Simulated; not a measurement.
# FeSi2 (P4/mmm): equation of state with a fit

Where is the equilibrium volume of FeSi2 (P4/mmm), and how stiff is it? Wanted for FeSi2 (P4/mmm): an equation of state with a fit.

Computed with the Python package of the program. Level of theory: DFT PBEsol, plane waves, PAW.

## 1. The system

Symmetry: P4/mmm, No. 123, tetragonal system. Conventional cell: a = 2.684 Å, b = 2.684 Å, c = 5.128 Å, α = 90.00°, β = 90.00°, γ = 90.00°. Fe (site symmetry 4/mmm) has 8 Si at 2.35 Å and 4 Fe at 2.68 Å in its first shell of neighbours. Around Si (site symmetry 4mm) lie 4 Fe at 2.35 Å and 6 Si at 2.36 to 2.77 Å.

No structure file is read: the coordinates are typed or built in the script.

## 2. Script

File eos_fesi2.py:

```python
"""Energy against volume for FeSi2, with a fit."""

import dft as az
import numpy as np

vectors0 = np.array([
    [2.684, 0.0, 0.0],
    [0.0, 2.684, 0.0],
    [0.0, 0.0, 5.128],
])
sites = [
    ("Fe", (0.0, 0.0, 0.0), 3.5),
    ("Si", (0.5, 0.5, 0.27), 0.0),
    ("Si", (0.5, 0.5, 0.73), 0.0),
]


def make_crystal(cell):
    crystal = az.Crystal(lattice=az.Lattice.of(cell))
    for symbol, position, moment in sites:
        crystal = crystal.atom(symbol, position, moment=moment or None)
    return crystal

# scale the volume, keep shape and fractions
volumes, energies = [], []
for scale in np.linspace(0.94, 1.06, 7):
    cell = vectors0 * scale ** (1 / 3)
    job = (
        make_crystal(cell).calculation()
        .functional("PBEsol")
        .pseudopotentials("paw")
        .occupations(az.OccupationsMethod.COLD, width=0.3)
        .spin(az.SpinTreatment.COLLINEAR)
        .scf(tolerance=1e-09)
        .basis(500)
        .kpoints(12, 12, 7)
    )
    r = job.run(threads=1).report
    volumes.append(abs(np.linalg.det(cell)) / len(sites))
    energies.append(r["free_energy_ev"] / len(sites))
    print(f"V = {volumes[-1]:8.4f} A^3/atom  F = {energies[-1]:.5f} eV/atom")

# third-order Birch-Murnaghan: a cubic in V^(-2/3)
x = np.array(volumes) ** (-2 / 3)
poly = np.polynomial.Polynomial.fit(x, energies, 3).convert()
roots = poly.deriv().roots()
x0 = min((r.real for r in roots if abs(r.imag) < 1e-9 and poly.deriv(2)(r.real) > 0), key=lambda r: abs(r - x.mean()))
v0 = x0 ** -1.5
b0 = 4 / 9 * poly.deriv(2)(x0) * v0 ** (-7 / 3) * 160.21766
b1 = 4 + 2 / 3 * x0 * poly.deriv(3)(x0) / poly.deriv(2)(x0)
print(f"V0 = {v0:.4f} A^3/atom, B0 = {b0:.1f} GPa, dB/dP = {b1:.2f}")
```

## 3. The calls as engine input

The package turns the script's settings into the engine's input (first run):

```yaml
crystal:
  lattice:
    - [2.6292091157925674, 0.0, 0.0]
    - [0.0, 2.6292091157925674, 0.0]
    - [0.0, 0.0, 5.023317565493399]
  atoms:
    - { symbol: Fe, position: [0.0, 0.0, 0.0], spin: 3.5 }
    - { symbol: Si, position: [0.5, 0.5, 0.27] }
    - { symbol: Si, position: [0.5, 0.5, 0.73] }
basis:
  ecutwfc: 500.0
kpoints:
  mp_grid:
    grid: [12, 12, 7]
hamiltonian:
  xc: pbesol
  pseudopotentials:
    kind: paw
magnetization:
  spin_polarized: true
scf:
  convergence:
    dr2_threshold: 1.0e-09
  occupations:
    method: cold
    width: 0.3
```

## 4. Launch

Run with:

```console
$ python eos_fesi2.py
```

What it wrote:

```text
RunWarning: the starting moments were not kept: the SCF closed with an absolute magnetisation of 3.6e-7 μB, where they sum to 3.5 μB in size (1 site). That is at most 0.1 of that sum. Measured as dr2_m measures the in/out step, that magnetisation stands 8.4e-14 eV from none, at or under the dr2_threshold of 1.0e-9 eV: [...]
V =  11.5750 A^3/atom  F = -1897.76434 eV/atom
V =  11.8212 A^3/atom  F = -1897.77935 eV/atom
V =  12.0675 A^3/atom  F = -1897.78681 eV/atom
V =  12.3138 A^3/atom  F = -1897.78751 eV/atom
V =  12.5601 A^3/atom  F = -1897.78215 eV/atom
V =  12.8063 A^3/atom  F = -1897.77137 eV/atom
V =  13.0526 A^3/atom  F = -1897.75577 eV/atom
V0 = 12.2165 A^3/atom, B0 = 203.8 GPa, dB/dP = 4.51
```

(Warnings from the package without file and line, shortened, repeats left out.)

It took 2.3 min on 1 thread of Arm Neoverse V2, shared host; peak memory 0.56 GiB.

## 5. What changed from run to run

The engine's inputs for some of the other runs:

Run 3, against run 1:

```diff
@@ -3,3 +3,3 @@
-    - [2.6292091157925674, 0.0, 0.0]
-    - [0.0, 2.6292091157925674, 0.0]
-    - [0.0, 0.0, 5.023317565493399]
+    - [2.6659860344099573, 0.0, 0.0]
+    - [0.0, 2.6659860344099573, 0.0]
+    - [0.0, 0.0, 5.09358285560889]
```

Run 5, against run 1:

```diff
@@ -3,3 +3,3 @@
-    - [2.6292091157925674, 0.0, 0.0]
-    - [0.0, 2.6292091157925674, 0.0]
-    - [0.0, 0.0, 5.023317565493399]
+    - [2.7017753524593435, 0.0, 0.0]
+    - [0.0, 2.7017753524593435, 0.0]
+    - [0.0, 0.0, 5.161961254624259]
```

Run 6, against run 1:

```diff
@@ -3,3 +3,3 @@
-    - [2.6292091157925674, 0.0, 0.0]
-    - [0.0, 2.6292091157925674, 0.0]
-    - [0.0, 0.0, 5.023317565493399]
+    - [2.719319839853356, 0.0, 0.0]
+    - [0.0, 2.719319839853356, 0.0]
+    - [0.0, 0.0, 5.195481422789869]
```

## 6. The runs side by side

One row for each of the 7 runs:

```csv
run,volume (Å³/atom),energy from run 4 (meV/atom),SCF cycles,CPU time (s)
1,11.575,23.18,19,19
2,11.821,8.17,19,19
3,12.068,0.70,19,20
4,12.314,0.00,19,20
5,12.560,5.36,19,20
6,12.806,16.14,18,19
7,13.053,31.75,20,20
```

Energies are free energies F = E - TS of the smeared occupations. 

## 7. Summary of results

| quantity | value |
| --- | --- |
| runs compared | 7 |
| range of energy | 31.75 meV/atom |
| lowest point, volume (Å³/atom) | 12.314 |
| equilibrium volume (fit) | 12.22 Å³/atom |
| bulk modulus (fit) | 204 GPa |

What this shows: A third-order Birch-Murnaghan fit through the 7 points has its minimum at 12.22 Å³ an atom, 0.8 % below the typed cell, with a bulk modulus of 204 GPa and dB/dP = 4.5. From that minimum the energy rises by 23.7 meV an atom on the compressed side and 32.2 meV on the expanded side. Notes:
- The SCF didn't keep the moments it started from (some shrank, vanished or turned); what is printed is the state reached.
- Shape and fractional positions are held along the curve, so the bulk modulus is an upper value where they are free to relax, by a factor of two or more in layered or hydrogen-bonded cells. The starting moments were not kept in at least one run, so it stands on a weaker or other magnetic state than the one typed.
